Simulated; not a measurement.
# La2Rh2I (P6_3/mmc): melt, quench and glass, part 3 of 4

What does a liquid and a glass of the formula of La2Rh2I (P6_3/mmc) look like? Random packing, a short run at 1600 K, a quench and a relaxation.

DFT PBEsol, scalar-relativistic, plane waves, PAW.

### 13 Relaxing the quenched cell, volume free

File input.yaml:

```yaml
crystal:
  lattice:
    - [9.0430867703, 0.0, 0.0]
    - [0.0, 9.0430867703, 0.0]
    - [0.0, 0.0, 9.0430867703]
  atoms:
    - { symbol: I, position: [0.8285347238, 0.5435321557, 0.9510917575] }
    - { symbol: I, position: [0.271590023, 0.4923881591, 0.02630947] }
    - { symbol: I, position: [0.1013537236, 0.2240754051, 0.6462110343] }
    - { symbol: I, position: [0.4753164815, 0.7975337962, 0.7166653829] }
    - { symbol: I, position: [0.7382292285, 0.4770255188, 0.3997770031] }
    - { symbol: La, position: [0.0346949814, 0.1098354275, 0.1273376301] }
    - { symbol: La, position: [0.6549914784, 0.2447527461, 0.0552964686] }
    - { symbol: La, position: [0.5146468922, 0.4340088889, 0.7321935205] }
    - { symbol: La, position: [0.423488898, 0.7467318871, 0.3430377947] }
    - { symbol: La, position: [0.3791276946, 0.0435385506, 0.9530625125] }
    - { symbol: La, position: [0.1471058677, 0.6190860796, 0.6536278334] }
    - { symbol: La, position: [0.8566226054, 0.8442714327, 0.7726374086] }
    - { symbol: La, position: [0.9244681583, 0.7425751939, 0.2564554838] }
    - { symbol: La, position: [0.351655807, 0.2922544725, 0.3560179239] }
    - { symbol: La, position: [0.7424471129, 0.10680191, 0.4750833211] }
    - { symbol: Rh, position: [0.1364485022, 0.0197019205, 0.8594578846] }
    - { symbol: Rh, position: [0.572573296, 0.0432109144, 0.246494496] }
    - { symbol: Rh, position: [0.7715160968, 0.3490433653, 0.6561973882] }
    - { symbol: Rh, position: [0.2259742859, 0.9012702768, 0.2332501084] }
    - { symbol: Rh, position: [0.3659864533, 0.0536564614, 0.4626720005] }
    - { symbol: Rh, position: [0.8360339685, 0.1229418976, 0.8309918172] }
    - { symbol: Rh, position: [0.0751231209, 0.7461247829, 0.9799016596] }
    - { symbol: Rh, position: [0.797339078, 0.9426679715, 0.0888285848] }
    - { symbol: Rh, position: [0.0975345268, 0.8168340132, 0.4991940835] }
    - { symbol: Rh, position: [0.5403249496, 0.1568292791, 0.7152779472] }
basis:
  ecutwfc: 420
kpoints:
  mp_grid: { grid: [1, 1, 1] }
hamiltonian:
  xc: pbesol
scf:
  occupations: { method: gaussian, width: 0.05 }
output:
  forces: true
  stress: true
  eigenvalues: true
relax:
  adjacent_minimum: "off"
  f_tol: 0.05
  max_steps: 45
  cell: { stress_tol: 0.3, fix: [shape] }
```

Launch:

```console
$ dft run input.yaml --threads 8 --pin off --max-ram 14336MiB --backend cpu --events-out ev --progress --plain --runs-dir out
```

Standard output, shortened:

```text
Warning: RAYON_NUM_THREADS=8 ignored (pool sized by the plan → 8); use --threads N
[...]
Pseudopotentials: kind: paw
Pseudopotential: I, paw, valence charge 17, recommended cutoff 420 eV (normal), I.paw
Pseudopotential: La, paw, valence charge 11, recommended cutoff 420 eV (normal), La.paw
Pseudopotential: Rh, paw, valence charge 17, recommended cutoff 420 eV (normal), Rh.paw
Functional definition: PBEsol
[...]
Crystal: 25 atoms, lattice volume = 739.520 Å³
[...]
relax step   2: F+E_penalty+E_count = -162174.19685483 eV  Δ(F+E_penalty+E_count) = -1.226e0 eV  max|allowed force component| = 1.122e0 eV/Å  Δτ_max = 0.1946 Å  P = +1.579 GPa  Ω = 687.832 Å³  energy of the carried Pulay correction = +7.203e-3 eV  fix = [alpha, beta, gamma, b/a, c/a]  [...]
SCF iter   1: F=—  HF=-162175.502789 eV  |F-HF|=—  |Δ(HF+E_count)|=         —  Δρ=1.52e-2  dr2=3.35e0  ethr=8.99e-4  ⟨swp⟩=4.0  Hψ=991  notcnv=0  defer=3
```

### 14 The log goes on: the quenched cell relaxed, volume free

The log, continued, shortened:

```text
[...]
SCF iter   2: F=—  HF=-162175.336556 eV  |F-HF|=—  |Δ(HF+E_count)|=   1.66e-1  Δρ=1.42e-2  dr2=1.59e0  ethr=8.99e-4  ⟨swp⟩=3.0  Hψ=436  notcnv=0  defer=30
[...]
Basis set: ecut = 420 eV, 13517 PW (Γ), exchange–correlation on 120×120×120 points (8 copies of the dense FFT grid, shifted against one another)
[...]
SCF iter   1: F=—  HF=-162178.856963 eV  |F-HF|=—  |Δ(HF+E_count)|=         —  Δρ=7.93e-5  dr2=6.72e-6  ethr=3.60e-6  ⟨swp⟩=4.0  Hψ=1673  notcnv=0
[...]
```

### 15 More of the same log: the quenched cell relaxed, volume free

Output, continued:

```text
preconditioner: auto → LDOS  [insulator: Δε(μ)=0.324 eV  Ē_g=8.549 eV  σ=0.050 eV  W_gap=0.50  n_scr=170 (ndim 8)  ℏωp=20.7 eV  f_vac=0.051  D(μ)=22.57/eV (n_scr^D=170)  ε∞_Penn≈6.8  β→1.0]
SCF iter   2: F=—  HF=-162178.856722 eV  |F-HF|=—  |Δ(HF+E_count)|=   2.41e-4  Δρ=2.67e-5  dr2=4.16e-6  ethr=1.84e-9  ⟨swp⟩=4.0  Hψ=586  notcnv=0
SCF iter   3: F=—  HF=-162178.856721 eV  |F-HF|=—  |Δ(HF+E_count)|=   5.84e-7  Δρ=1.82e-5  dr2=3.66e-6  ethr=1.14e-9  ⟨swp⟩=2.0  Hψ=402  notcnv=0
SCF iter   4: F=—  HF=-162178.856721 eV  |F-HF|=—  |Δ(HF+E_count)|=   3.97e-7  Δρ=5.45e-6  dr2=2.95e-7  ethr=1.00e-9  ⟨swp⟩=2.0  Hψ=365  notcnv=0
SCF iter   5: F=—  HF=-162178.856721 eV  |F-HF|=—  |Δ(HF+E_count)|=   4.58e-8  Δρ=1.70e-6  dr2=2.18e-8  ethr=8.09e-11  ⟨swp⟩=2.0  Hψ=402  notcnv=0
SCF iter   6: F=-162178.856721 eV  HF=-162178.856721 eV  |F-HF|=2.33e-9  |Δ(HF+E_count)|=   2.07e-9  Δρ=6.81e-7  dr2=3.35e-9  ethr=2.47e-12  ⟨swp⟩=15.0  Hψ=983  notcnv=0
SCF 28 converged in 6 iterations: F = -162178.856721 eV  dr2 = 3.35e-9
relax step  28: F+E_penalty+E_count = -162178.85672091 eV  Δ(F+E_penalty+E_count) = +6.675e-3 eV  max|allowed force component| = 2.599e-2 eV/Å  Δτ_max = 0.0000 Å  P = +0.045 GPa  Ω = 693.658 Å³  fix = [alpha, beta, gamma, b/a, c/a]  reactions: b/a +0.441, c/a +0.982 GPa; alpha -0.146, beta -0.562, gamma +0.616 GPa/rad  stress off target by 4.54e-2 GPa on what of the cell is left free  SCF on the basis re-selected at this cell (its energy is not comparable with the rows above)  (6 SCF iters)
basis re-selected at this cell: Δ(F+E_penalty+E_count) = +6.675e-3 eV, ΔP = +0.005 GPa vs the last step (what re-selecting the basis moved, of the pressure what is left beyond the Pulay correction that the steps carried, after the strain that the cell walked since its last selection, with what the two solves' SCF thresholds leave and, on support functions, any second-order correction that the steps lacked; it is no measure of the basis error at this ecutwfc). The dense FFT grid was sized anew with the basis: this SCF ran on 60×60×60 points, the steps before it on 64×64×64, so part of this shift can come from that change (see relax.cell in the input reference). This SCF's stress stands 4.54e-2 GPa from its target on what of the cell is left free (relax.cell.stress_tol is 3.00e-1 GPa) and its largest allowed force component is 2.60e-2 eV/Å (relax.f_tol is 5.00e-2 eV/Å): within both
SCF converged after 6 iterations
Free energy (F): -162178.856721 eV
Harris-Foulkes:  -162178.856721 eV  (|F-HF|=2.33e-9)
Internal energy: -162178.828511 eV  (E = F + TS)
E sigma→0 (E₀):  -162178.842616 eV
Entropy (-TS):   -0.028209 eV (-1.128 meV/atom)
Fermi energy:    12.469700 eV
--- Per-component energies (eV) ---
  E_band       = -4222.540205
  E_kinetic    = 8661.732951
  E_local      = -47539.460660  (includes V_loc(G=0)·N_el)
  E_nonlocal   = 4140.432911
  E_hartree    = 20456.231827
  E_xc         = -4233.378500
  E_vxc        = -4905.324594  (∫ρ·V_xc dr)
  E_paw        = -112238.254731  (= ΣΔE_a)
  E_vpaw       = -5492.387365  (= ΣTr[D̂ρ^β])
  E_aug_tail   = 0.008502  (compensation charges beyond the density's cutoff)
  E_ewald      = -31432.658613
  E_core_change = 6.517802  (= ΣΔE_core)
  E_smearing   = -0.028209  (= −TS)
  E_closure    = -0.000000  (closes the sum)
  Σ components = -162178.856721   (vs F -162178.856721, Δ=0.00e0)
--- Forces (eV/Å), atoms counted from 1 ---
  atom   1  I      0.00127572    -0.00018979    -0.00168306
  atom   2  I      0.00543443    -0.00399984     0.00636286
  atom   3  I      0.00537563    -0.00317466     0.00067499
  atom   4  I     -0.00168871     0.00083373    -0.00130804
  atom   5  I      0.00241370    -0.00097626    -0.00303950
  atom   6  La    -0.00289365     0.01406681     0.00730691
  atom   7  La    -0.00702291    -0.00763103     0.00839076
  atom   8  La    -0.00451223     0.01182896    -0.00733253
  atom   9  La    -0.00872957    -0.00264719    -0.00515240
  atom  10  La     0.02569865    -0.00600741     0.02057735
  atom  11  La    -0.01389249    -0.01723646    -0.02481555
  atom  12  La    -0.02599471    -0.00227710     0.01690459
  atom  13  La    -0.00783339    -0.02242458     0.01735857
  atom  14  La     0.00018473    -0.00046596    -0.00512247
  atom  15  La    -0.01277209    -0.00977651    -0.02127345
  atom  16  Rh     0.00165190     0.00602510     0.00439975
  atom  17  Rh     0.00079102     0.00640986    -0.01048969
  atom  18  Rh    -0.00098317     0.01088450     0.00542482
  atom  19  Rh     0.00701817    -0.00243641     0.01136700
  atom  20  Rh     0.00076091     0.00673530    -0.01041026
  atom  21  Rh     0.01990294    -0.00078693     0.00067781
  atom  22  Rh     0.01142931     0.00635140    -0.01255044
  atom  23  Rh    -0.00090282     0.02050041     0.02013179
  atom  24  Rh     0.00268811    -0.00255737    -0.01212600
  atom  25  Rh     0.00259777    -0.00102628    -0.00429000
  max |Σ_I F_I| component: 2.23e-5 eV/Å
--- Stress (GPa, compression-positive) ---
       -1.377779      -0.616149       0.562444
       -0.616149       0.486255       0.145843
        0.562444       0.145843       1.027581
  P = ⅓ Tr σ = 0.0454 GPa (0.454 kbar)
--- Band table (eV) ---
  k-point 0: bands = ["-65.5259", "-65.5036", "-65.4641", "-65.4144", "-65.3854", "-65.3571", "-65.2888", "-65.2360", "-65.1276", "-65.0704", "-34.1983", "-34.1960", "-34.1738", "-34.1504", "-34.1473", "-34.0231", "-34.0206", "-34.0179", "-34.0131", "-34.0081", "-34.0039", "-33.9862", "-33.9849", "-33.9847", "-33.9830", "-33.8950", "-33.8845", "-33.8589", "-33.8331", "-33.8286", "-33.7988", "-33.7969", "-33.7754", "-33.7718", "-33.7640", "-33.7617", "-33.7018", "-33.6541", "-33.5846", "-33.5243", "-33.5012", "-33.4611", "-33.4535", "-33.4302", "-33.4077", "-33.3965", "-33.3574", "-33.3364", "-33.3342", "-33.3226", "-33.2836", "-33.2751", "-33.2641", "-33.2571", "-33.2283", "-33.2225", "-33.1804", "-33.1776", "-33.1206", "-33.1085", "-33.0651", "-33.0605", "-33.0189", "-32.9835", "-32.9252", "-20.2681", "-20.1207", "-20.0791", "-19.9831", "-19.9657", "-19.8781", "-19.7845", "-19.7145", "-19.6222", "-19.3759", "-4.4677", "-4.4373", "-4.3523", "-4.3314", "-4.2069", "-4.1828", "-4.1073", "-4.0917", "-4.0766", "-4.0476", "-3.9893", "-3.9808", "-3.9609", "-3.8960", "-3.8555", "-3.8379", "-3.8174", "-3.7982", "-3.7588", "-3.7212", "-3.6839", "-3.6590", "-3.6042", "-3.5785", "-3.4856", "-3.4490", "-3.3640", "-3.3167", "-3.2557", "-3.0626", "-1.8142", "-1.6055", "-1.4762", "-1.4467", "-1.2832", "6.8183", "7.0814", "7.2183", "7.3392", "7.4750", "7.5808", "7.6292", "7.7253", "7.8020", "7.9189", "8.1058", "8.1508", "8.2306", "8.4701", "8.5404", "8.5577", "8.6079", "8.6454", "8.6764", "8.7754", "8.9314", "8.9770", "9.0796", "9.1746", "9.2001", "9.3703", "9.4465", "9.5095", "9.5265", "9.6067", "9.6079", "9.6952", "9.7406", "9.8367", "9.8453", "9.9099", "9.9909", "10.0146", "10.0460", "10.1279", "10.1812", "10.2747", "10.3042", "10.3691", "10.4393", "10.4779", "10.5105", "10.5735", "10.6491", "10.6677", "10.7170", "10.7796", "10.8009", "10.8844", "10.9123", "10.9778", "11.0263", "11.1029", "11.1794", "11.2237", "11.3845", "11.4134", "11.4979", "11.5321", "11.6223", "11.6585", "11.7070", "11.9037", "11.9534", "12.0366", "12.1469", "12.2665", "12.4697", "12.7937", "12.8681", "13.0482", "13.1674", "13.2330", "13.3457", "13.4066", "13.4424", "13.6242", "13.7635", "13.8216", "13.9085", "13.9634", "13.9805", "14.0476", "14.0837", "14.1595", "14.1982", "14.2603", "14.2962", "14.3639", "14.4089", "14.4200", "14.4346", "14.4648", "14.5234", "14.5370", "14.5552", "14.5884", "14.6032", "14.6220", "14.6377", "14.6541", "14.6690", "14.6958", "14.7014"]
--- Relaxed structure (27 steps of the walk, 24 accepted, 1 SCFs on fresh bases) ---
  F+E_penalty+E_count = -162178.85672091 eV   max|allowed force component| = 2.599e-2 eV/Å   (the final SCF, on the basis selected at the relaxed cell)
  cell:  # Å, volume = 693.6580 Å³
    - [8.8521437661772, -2.7064662496080943e-111, 5.094826335276192e-112]
    - [-2.7064662496080943e-111, 8.8521437661772, -9.241426044860934e-113]
    - [5.094826335276192e-112, -9.241426044860934e-113, 8.8521437661772]
  atoms:
    - { symbol: I, position: [0.83041633448436, 0.4955934502168204, 0.9476870265075568] }
    - { symbol: I, position: [0.36116523648927784, 0.5011459906332372, 0.04897727691262258] }
    - { symbol: I, position: [0.08440002869784595, 0.3631740838440596, 0.6367022987212472] }
    - { symbol: I, position: [0.49921157991426623, 0.7021351604798763, 0.6792816307964473] }
    - { symbol: I, position: [0.675855998608644, 0.42694633132904486, 0.39579648325929123] }
    - { symbol: La, position: [0.08092410655550658, 0.20036841231126828, -0.012701552554682059] }
    - { symbol: La, position: [0.6412914791741695, 0.20350895904298721, 0.04859907073277536] }
    - { symbol: La, position: [0.45859465398254473, 0.34326834172930387, 0.7065392975261944] }
    - { symbol: La, position: [0.4282593837114497, 0.7537251833281997, 0.32968255437395805] }
    - { symbol: La, position: [0.3612224280852033, -0.1050772910158733, 0.9547312198770359] }
    - { symbol: La, position: [0.11288695388417391, 0.7435360860720249, 0.6789791175434688] }
    - { symbol: La, position: [0.7513388796421315, 0.8467931907162654, 0.9382952176018113] }
    - { symbol: La, position: [0.9845628554483998, 0.7256230916191359, 0.256325015828823] }
    - { symbol: La, position: [0.3053764790743776, 0.24834720998980375, 0.3542347490036672] }
    - { symbol: La, position: [0.7735078415191169, 0.06863691252306864, 0.493837748534574] }
    - { symbol: Rh, position: [0.19095272797275528, 0.05023127551821437, 0.730423309943112] }
    - { symbol: Rh, position: [0.5565846373112727, -0.015280775775580274, 0.2317103683643731] }
    - { symbol: Rh, position: [0.7378377393059568, 0.3386461147195886, 0.690373299832791] }
    - { symbol: Rh, position: [0.2298992341275655, 0.9889419542359403, 0.20745649618656445] }
    - { symbol: Rh, position: [0.3862327203031701, 0.030515751160369888, 0.5027361767547827] }
    - { symbol: Rh, position: [0.8573851686085762, 0.09533622027607042, 0.8192669963437237] }
    - { symbol: Rh, position: [0.05066636216673961, 0.8918817326202512, 0.9666276085191133] }
    - { symbol: Rh, position: [0.8666639852657179, 0.9786481580894203, 0.21184473696248773] }
    - { symbol: Rh, position: [0.09576012682974379, 0.9266056012409631, 0.4613253039745241] }
    - { symbol: Rh, position: [0.5421310131370336, 0.06744136159554005, 0.7583390634537361] }
```

It took 2.3 min on 8 threads of Arm Neoverse V1, shared host; peak memory 1 GiB.

Step by step:

| step | energy from step 1 (eV/cell) | largest force component (eV/Å) | pressure (GPa) | volume (Å³) |
| --- | --- | --- | --- | --- |
| 1 | 0.0000 | 1.0199 | -2.45 | 739.52 |
| 2 | -1.2255 | 1.1219 | 1.58 | 687.83 |
| 3 | -1.9813 | 1.0790 | 1.22 | 682.06 |
| 4 | -2.6923 | 0.7289 | 0.37 | 681.70 |
| 5 | -3.2584 | 0.4763 | 0.26 | 681.54 |
| 6 | -3.7134 | 0.4477 | -0.23 | 685.78 |
| 7 | -4.0551 | 0.4219 | 0.00 | 685.65 |
| 8 | -4.2893 | 0.2852 | 0.21 | 688.88 |
| 9 | -4.3528 | 0.4624 | 0.01 | 693.95 |
| 10 | -4.4777 | 0.2089 | 0.12 | 695.54 |
| 11 | -4.6425 | 0.2574 | 0.19 | 694.63 |
| 12 | -4.7823 | 0.3507 | -0.02 | 698.49 |
| 13 | -4.9249 | 0.2844 | -0.31 | 699.58 |
| 14 | -5.0179 | 0.2931 | 0.01 | 695.83 |
| 15 | -5.1194 | 0.2693 | 0.07 | 694.70 |
| 16 | -5.2627 | 0.3653 | 0.26 | 694.96 |
| 17 | -5.4098 | 0.2963 | 0.16 | 697.91 |
| 18 | -5.5796 | 0.1983 | 0.10 | 701.63 |
| 19 | -5.7130 | 0.1889 | -0.15 | 704.08 |
| 20 | -5.8149 | 0.1831 | -0.03 | 699.66 |
| 21 | -5.8489 | 0.1185 | 0.00 | 697.65 |
| 22x | -5.7998 | 0.3542 | -0.02 | 695.49 |
| 23 | -5.8813 | 0.0722 | -0.05 | 696.85 |
| 24x | -5.8675 | 0.2163 | 0.02 | 693.64 |
| 25 | -5.8889 | 0.0803 | 0.03 | 694.48 |
| 26x | -5.8848 | 0.0875 | -0.13 | 693.89 |
| 27 | -5.8921 | 0.0258 | 0.04 | 693.66 |
| 28 | -5.8854 | 0.0260 | 0.05 | 693.66 |

Step 1 is the start. Step 28 repeats the geometry before on a plane-wave basis chosen anew for that cell, so the energy can jump there without any move; the table keeps such jumps. 3 steps were tried and not accepted (marked x).

| input's cell | before | after | change |
| --- | --- | --- | --- |
| a (Å) | 9.043 | 8.852 | -2.1 % |
| b (Å) | 9.043 | 8.852 | -2.1 % |
| c (Å) | 9.043 | 8.852 | -2.1 % |
| volume (Å³/atom) | 29.58 | 27.75 | -6.2 % |

Largest move: La12, 1.74 Å, apart from the change of the cell.

(Continued in part 4 of 4.)
